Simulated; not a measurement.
# SiGeH5 (doublet): relaxing a cheap start

Where does this start of SiGeH5 (doublet) end when it is relaxed?

The runs use an electronic-structure code, Gaussian basis; UKS PBE0/def2-TZVP.

## 1. The starting structure

7 atoms, charge 0, spin multiplicity 2.

Atoms are counted from 1 here; the program's logs count them from 0.

Bond lengths: Si1–Ge2 2.385 Å, Si1–H3 1.463 Å, Si1–H4 1.464 Å, Si1–H5 1.464 Å, Ge2–H6 1.565 Å, Ge2–H7 1.563 Å. Angles: Ge2–Si1–H3 108.4°, Ge2–Si1–H4 108.4°, Ge2–Si1–H5 113.2°, H3–Si1–H4 109.2°, H3–Si1–H5 108.9°, H4–Si1–H5 108.6°, Si1–Ge2–H6 105.4°, Si1–Ge2–H7 105.8°, H6–Ge2–H7 94.0°.

Coordinates:

```xyz
7
charge 0, multiplicity 2
Si   -1.65516   -0.01120   -0.27259
Ge    0.69408    0.00479    0.14028
H    -2.12489    1.37297   -0.32264
H    -2.31430   -0.70458    0.83547
H    -2.01755   -0.68029   -1.52341
H     1.26911    1.13276   -0.77907
H     1.28651   -1.15371   -0.72482
```

The start was built by rule and, where that kept it together, relaxed with GFN2-xTB. Sticks and bond lists go by distance. No spin-orbit coupling is included. 

## 2. Relaxation

File in.yaml:

```yaml
crystal:
  periodic: [false, false, false]
  atoms:
    - {symbol: Si, position_ang: [-1.655165, -0.011199, -0.272586]}
    - {symbol: Ge, position_ang: [0.694083, 0.004786, 0.140283]}
    - {symbol: H, position_ang: [-2.124890, 1.372971, -0.322638]}
    - {symbol: H, position_ang: [-2.314303, -0.704584, 0.835471]}
    - {symbol: H, position_ang: [-2.017553, -0.680294, -1.523413]}
    - {symbol: H, position_ang: [1.269110, 1.132763, -0.779065]}
    - {symbol: H, position_ang: [1.286513, -1.153710, -0.724824]}
basis:
  gaussian: {orbitals: def2-TZVP}
magnetization: {spin_polarized: true, initial_magnetization: 1}
hamiltonian: {xc: pbe0}
relax: {f_tol: 0.004, max_steps: 80}
```

On the command line:

```console
$ dft run in.yaml --threads 1 --pin off --events-out ev --progress --plain --max-ram 2176MiB
```

Output:

```text
Functional definition: PBE0
  name "PBE0"
  cite "Adamo & Barone, J. Chem. Phys. 110, 6158 (1999) doi:10.1063/1.478522"
  cite "Perdew, Burke & Ernzerhof, Phys. Rev. Lett. 77, 3865 (1996) doi:10.1103/PhysRevLett.77.3865"
  parent pbe
  parameter a = 0.25
  parameter kappa = 0.804
  parameter beta = 0.06672455060314922
  exchange = (1 - a)*pbe_x(kappa = kappa, mu = beta*pi^2/3) + a*exact_x
  correlation = pbe_c(beta = beta)
889 factors; their error is unknown
mean field evaluation 1: about -64464.4262 eV, gradient 1.3e1 eV
mean field evaluation 2: about -64464.7373 eV, gradient 1.2e1 eV
mean field evaluation 4: about -64465.1813 eV, gradient 5.2e-1 eV
mean field evaluation 8: about -64465.4862 eV, gradient 9.0e-2 eV
mean field evaluation 16: about -64465.4862 eV, gradient 4.9e-5 eV
mean field -64465.48620806 eV, -2369.0629218701 hartree, gradient 4.9e-5 eV, S^2 0.753218; 0 other end points of the search recorded, 0 dependent functions left out
the calculation of the forces begins
reference -64465.48623840 eV, -2369.0629229853 hartree; 26, 25 occupied and 89, 90 virtual orbitals, 889 factors
relax step   1: F+E_penalty+E_count = -64465.48620806 eV  Δ(F+E_penalty+E_count) = +0.000e0 eV  max|allowed force component| = 1.361e0 eV/Å  Δτ_max = 0.0000 Å  (27 SCF iters, accepted)
these checks for a lower state are left out or cut short: starts, cluster_reference, orbital_swaps, neighbouring_geometries, increment
889 factors; their error is unknown
mean field -64465.66114619 eV, -2369.0693507279 hartree, gradient 1.3e-5 eV, S^2 0.753356; 0 other end points of the search recorded, 0 dependent functions left out
the calculation of the forces begins
reference -64465.66117718 eV, -2369.0693518668 hartree; 26, 25 occupied and 89, 90 virtual orbitals, 889 factors
relax step   2: F+E_penalty+E_count = -64465.66114619 eV  Δ(F+E_penalty+E_count) = -1.749e-1 eV  max|allowed force component| = 4.660e-1 eV/Å  Δτ_max = 0.1966 Å  (30 SCF iters, accepted)
these checks for a lower state are left out or cut short: starts, cluster_reference, orbital_swaps, neighbouring_geometries, increment
889 factors; their error is unknown
mean field -64465.69440687 eV, -2369.0705730352 hartree, gradient 5.1e-5 eV, S^2 0.753294; 0 other end points of the search recorded, 0 dependent functions left out
the calculation of the forces begins
reference -64465.69443773 eV, -2369.0705741695 hartree; 26, 25 occupied and 89, 90 virtual orbitals, 889 factors
relax step   3: F+E_penalty+E_count = -64465.69440687 eV  Δ(F+E_penalty+E_count) = -3.326e-2 eV  max|allowed force component| = 2.413e-1 eV/Å  Δτ_max = 0.0512 Å  (28 SCF iters, accepted)
these checks for a lower state are left out or cut short: starts, cluster_reference, orbital_swaps, neighbouring_geometries, increment
889 factors; their error is unknown
mean field evaluation 32: about -64465.7073 eV, gradient 4.4e-5 eV
mean field -64465.70734705 eV, -2369.0710485782 hartree, gradient 6.4e-5 eV, S^2 0.753347; 0 other end points of the search recorded, 0 dependent functions left out
the calculation of the forces begins
reference -64465.70737796 eV, -2369.0710497142 hartree; 26, 25 occupied and 89, 90 virtual orbitals, 889 factors
relax step   4: F+E_penalty+E_count = -64465.70734705 eV  Δ(F+E_penalty+E_count) = -1.294e-2 eV  max|allowed force component| = 6.675e-2 eV/Å  Δτ_max = 0.0610 Å  (28 SCF iters, accepted)
these checks for a lower state are left out or cut short: starts, cluster_reference, orbital_swaps, neighbouring_geometries, increment
889 factors; their error is unknown
mean field -64465.68333976 eV, -2369.0701663265 hartree, gradient 2.3e-5 eV, S^2 0.754071; 0 other end points of the search recorded, 0 dependent functions left out
the calculation of the forces begins
reference -64465.68337126 eV, -2369.0701674840 hartree; 26, 25 occupied and 89, 90 virtual orbitals, 889 factors
relax step   5: F+E_penalty+E_count = -64465.68333976 eV  Δ(F+E_penalty+E_count) = +2.401e-2 eV  max|allowed force component| = 3.112e-1 eV/Å  Δτ_max = 0.1999 Å  (30 SCF iters, rejected (line search))
these checks for a lower state are left out or cut short: starts, cluster_reference, orbital_swaps, neighbouring_geometries, increment
889 factors; their error is unknown
mean field -64465.71392598 eV, -2369.0712903494 hartree, gradient 1.2e-5 eV, S^2 0.753434; 0 other end points of the search recorded, 0 dependent functions left out
the calculation of the forces begins
reference -64465.71395709 eV, -2369.0712914929 hartree; 26, 25 occupied and 89, 90 virtual orbitals, 889 factors
relax step   6: F+E_penalty+E_count = -64465.71392598 eV  Δ(F+E_penalty+E_count) = -6.579e-3 eV  max|allowed force component| = 3.779e-2 eV/Å  Δτ_max = 0.0999 Å  (30 SCF iters, accepted)
these checks for a lower state are left out or cut short: starts, cluster_reference, orbital_swaps, neighbouring_geometries, increment
889 factors; their error is unknown
mean field -64465.71570268 eV, -2369.0713556419 hartree, gradient 2.5e-5 eV, S^2 0.753389; 0 other end points of the search recorded, 0 dependent functions left out
the calculation of the forces begins
reference -64465.71573380 eV, -2369.0713567858 hartree; 26, 25 occupied and 89, 90 virtual orbitals, 889 factors
relax step   7: F+E_penalty+E_count = -64465.71570268 eV  Δ(F+E_penalty+E_count) = -1.777e-3 eV  max|allowed force component| = 9.195e-2 eV/Å  Δτ_max = 0.1000 Å  (30 SCF iters, accepted)
these checks for a lower state are left out or cut short: starts, cluster_reference, orbital_swaps, neighbouring_geometries, increment
889 factors; their error is unknown
mean field -64465.71786014 eV, -2369.0714349270 hartree, gradient 4.9e-5 eV, S^2 0.753423; 0 other end points of the search recorded, 0 dependent functions left out
the calculation of the forces begins
reference -64465.71789129 eV, -2369.0714360721 hartree; 26, 25 occupied and 89, 90 virtual orbitals, 889 factors
relax step   8: F+E_penalty+E_count = -64465.71786014 eV  Δ(F+E_penalty+E_count) = -2.157e-3 eV  max|allowed force component| = 8.577e-2 eV/Å  Δτ_max = 0.0462 Å  (27 SCF iters, accepted)
these checks for a lower state are left out or cut short: starts, cluster_reference, orbital_swaps, neighbouring_geometries, increment
889 factors; their error is unknown
mean field evaluation 64: about -64465.7190 eV, gradient 5.2e-5 eV
mean field -64465.71904166 eV, -2369.0714783471 hartree, gradient 5.2e-5 eV, S^2 0.753420; 0 other end points of the search recorded, 0 dependent functions left out
the calculation of the forces begins
reference -64465.71907281 eV, -2369.0714794921 hartree; 26, 25 occupied and 89, 90 virtual orbitals, 889 factors
relax step   9: F+E_penalty+E_count = -64465.71904166 eV  Δ(F+E_penalty+E_count) = -1.182e-3 eV  max|allowed force component| = 8.654e-2 eV/Å  Δτ_max = 0.0359 Å  (27 SCF iters, accepted)
these checks for a lower state are left out or cut short: starts, cluster_reference, orbital_swaps, neighbouring_geometries, increment
889 factors; their error is unknown
mean field -64465.72025031 eV, -2369.0715227643 hartree, gradient 6.5e-5 eV, S^2 0.753398; 0 other end points of the search recorded, 0 dependent functions left out
the calculation of the forces begins
reference -64465.72028143 eV, -2369.0715239080 hartree; 26, 25 occupied and 89, 90 virtual orbitals, 889 factors
relax step  10: F+E_penalty+E_count = -64465.72025031 eV  Δ(F+E_penalty+E_count) = -1.209e-3 eV  max|allowed force component| = 7.312e-2 eV/Å  Δτ_max = 0.0682 Å  (27 SCF iters, accepted)
these checks for a lower state are left out or cut short: starts, cluster_reference, orbital_swaps, neighbouring_geometries, increment
889 factors; their error is unknown
mean field -64465.72076621 eV, -2369.0715417234 hartree, gradient 4.8e-5 eV, S^2 0.753381; 0 other end points of the search recorded, 0 dependent functions left out
the calculation of the forces begins
reference -64465.72079731 eV, -2369.0715428662 hartree; 26, 25 occupied and 89, 90 virtual orbitals, 889 factors
relax step  11: F+E_penalty+E_count = -64465.72076621 eV  Δ(F+E_penalty+E_count) = -5.159e-4 eV  max|allowed force component| = 4.474e-2 eV/Å  Δτ_max = 0.0270 Å  (27 SCF iters, accepted)
these checks for a lower state are left out or cut short: starts, cluster_reference, orbital_swaps, neighbouring_geometries, increment
889 factors; their error is unknown
mean field -64465.72114390 eV, -2369.0715556030 hartree, gradient 4.3e-5 eV, S^2 0.753386; 0 other end points of the search recorded, 0 dependent functions left out
the calculation of the forces begins
reference -64465.72117496 eV, -2369.0715567445 hartree; 26, 25 occupied and 89, 90 virtual orbitals, 889 factors
relax step  12: F+E_penalty+E_count = -64465.72114390 eV  Δ(F+E_penalty+E_count) = -3.777e-4 eV  max|allowed force component| = 2.773e-2 eV/Å  Δτ_max = 0.0349 Å  (27 SCF iters, accepted)
these checks for a lower state are left out or cut short: starts, cluster_reference, orbital_swaps, neighbouring_geometries, increment
889 factors; their error is unknown
mean field -64465.72120781 eV, -2369.0715579516 hartree, gradient 4.7e-5 eV, S^2 0.753385; 0 other end points of the search recorded, 0 dependent functions left out
the calculation of the forces begins
reference -64465.72123885 eV, -2369.0715590926 hartree; 26, 25 occupied and 89, 90 virtual orbitals, 889 factors
relax step  13: F+E_penalty+E_count = -64465.72120781 eV  Δ(F+E_penalty+E_count) = -6.391e-5 eV  max|allowed force component| = 1.017e-2 eV/Å  Δτ_max = 0.0159 Å  (27 SCF iters, accepted)
these checks for a lower state are left out or cut short: starts, cluster_reference, orbital_swaps, neighbouring_geometries, increment
889 factors; their error is unknown
mean field -64465.72123087 eV, -2369.0715587992 hartree, gradient 5.2e-5 eV, S^2 0.753387; 0 other end points of the search recorded, 0 dependent functions left out
the calculation of the forces begins
reference -64465.72126192 eV, -2369.0715599402 hartree; 26, 25 occupied and 89, 90 virtual orbitals, 889 factors
relax step  14: F+E_penalty+E_count = -64465.72123087 eV  Δ(F+E_penalty+E_count) = -2.306e-5 eV  max|allowed force component| = 4.878e-3 eV/Å  Δτ_max = 0.0026 Å  (21 SCF iters, accepted)
these checks for a lower state are left out or cut short: starts, cluster_reference, orbital_swaps, neighbouring_geometries, increment
889 factors; their error is unknown
mean field -64465.72123476 eV, -2369.0715589422 hartree, gradient 3.1e-5 eV, S^2 0.753388; 0 other end points of the search recorded, 0 dependent functions left out
the calculation of the forces begins
reference -64465.72126581 eV, -2369.0715600832 hartree; 26, 25 occupied and 89, 90 virtual orbitals, 889 factors
relax step  15: F+E_penalty+E_count = -64465.72123476 eV  Δ(F+E_penalty+E_count) = -3.892e-6 eV  max|allowed force component| = 1.361e-3 eV/Å  Δτ_max = 0.0009 Å  (21 SCF iters, accepted)
889 factors; their error is unknown
mean field evaluation 96: about -64465.1375 eV, gradient 1.1e1 eV
mean field -64465.72123476 eV, -2369.0715589422 hartree, gradient 3.1e-5 eV, S^2 0.753388; 1 other end points of the search recorded, 0 dependent functions left out
the calculation of the forces begins
reference -64465.72126581 eV, -2369.0715600832 hartree; 26, 25 occupied and 89, 90 virtual orbitals, 889 factors
Total energy: -64465.72126581 eV, -2369.0715600832 hartree
Atom 0 at    -1.687370     0.012835    -0.302986 Å, force    -0.000024     0.000188     0.000220 eV/Å
Atom 1 at     0.672783     0.100105    -0.102968 Å, force     0.001361    -0.000070     0.000255 eV/Å
Atom 2 at    -2.236972     1.373067    -0.067461 Å, force    -0.000558    -0.000035     0.000036 eV/Å
Atom 3 at    -2.220049    -0.915457     0.727690 Å, force    -0.000352    -0.000007    -0.000038 eV/Å
Atom 4 at    -2.132240    -0.456640    -1.644682 Å, force    -0.000548    -0.000142    -0.000357 eV/Å
Atom 5 at     1.361665     1.111969    -1.040195 Å, force     0.000143    -0.000231    -0.000027 eV/Å
Atom 6 at     1.379977    -1.265146    -0.216170 Å, force    -0.000022     0.000297    -0.000088 eV/Å
Dipole moment:    -0.033701    -0.001216    -0.002655 e Å
```

Run time: 2 min. Hardware: 1 thread of AMD EPYC 7R43, shared host; peak memory 0.29 GiB.

Energy and force along the way: (the energy doesn't fall at every step)

| step | energy from step 1 (eV) | largest force component (eV/Å) |
| --- | --- | --- |
| 1 | 0.0000 | 1.3615 |
| 2 | -0.1749 | 0.4660 |
| 3 | -0.2082 | 0.2413 |
| 4 | -0.2211 | 0.0668 |
| 5 | -0.1971 | 0.3112 |
| 6 | -0.2277 | 0.0378 |
| 7 | -0.2295 | 0.0919 |
| 8 | -0.2317 | 0.0858 |
| 9 | -0.2328 | 0.0865 |
| 10 | -0.2340 | 0.0731 |
| 11 | -0.2346 | 0.0447 |
| 12 | -0.2349 | 0.0277 |
| 13 | -0.2350 | 0.0102 |
| 14 | -0.2350 | 0.0049 |
| 15 | -0.2350 | 0.0014 |

Bond lengths before and after, largest changes first:

| bond | before (Å) | after (Å) | change (Å) |
| --- | --- | --- | --- |
| Si1–H5 | 1.464 | 1.489 | +0.025 |
| Si1–H3 | 1.463 | 1.486 | +0.023 |
| Ge2–H6 | 1.565 | 1.542 | -0.023 |
| Si1–H4 | 1.464 | 1.486 | +0.022 |
| Ge2–H7 | 1.563 | 1.542 | -0.021 |
| Si1–Ge2 | 2.385 | 2.370 | -0.015 |

Mulliken charges at the end point, from the report:

| atom | value (e) |
| --- | --- |
| Si1 | 0.01 |
| Ge2 | -0.05 |
| H3 | -0.01 |
| H4 | -0.01 |
| H5 | 0.00 |
| H6 | 0.03 |
| H7 | 0.03 |

At the end: Bond lengths: Si1–Ge2 2.370 Å, Si1–H3 1.486 Å, Si1–H4 1.486 Å, Si1–H5 1.489 Å, Ge2–H6 1.542 Å, Ge2–H7 1.542 Å. Angles: Ge2–Si1–H3 108.7°, Ge2–Si1–H4 108.8°, Ge2–Si1–H5 112.6°, H3–Si1–H4 109.2°, H3–Si1–H5 108.7°, H4–Si1–H5 108.7°, Si1–Ge2–H6 114.7°, Si1–Ge2–H7 114.7°, H6–Ge2–H7 109.4°.

## 3. What came out

```
                  quantity           value
                     steps              15
             energy gained        0.235 eV
shift from the start (rms)         0.304 Å
              total energy  -64465.7213 eV
             dipole moment          0.16 D
                      ⟨S²⟩           0.753
```

**Reading.** The bonds of the start are those of the end. Si1–H5 went from 1.464 to 1.489 Å. No vibrations were run, so this is a stationary point, not a proven minimum, and this spin need not be the ground state's.
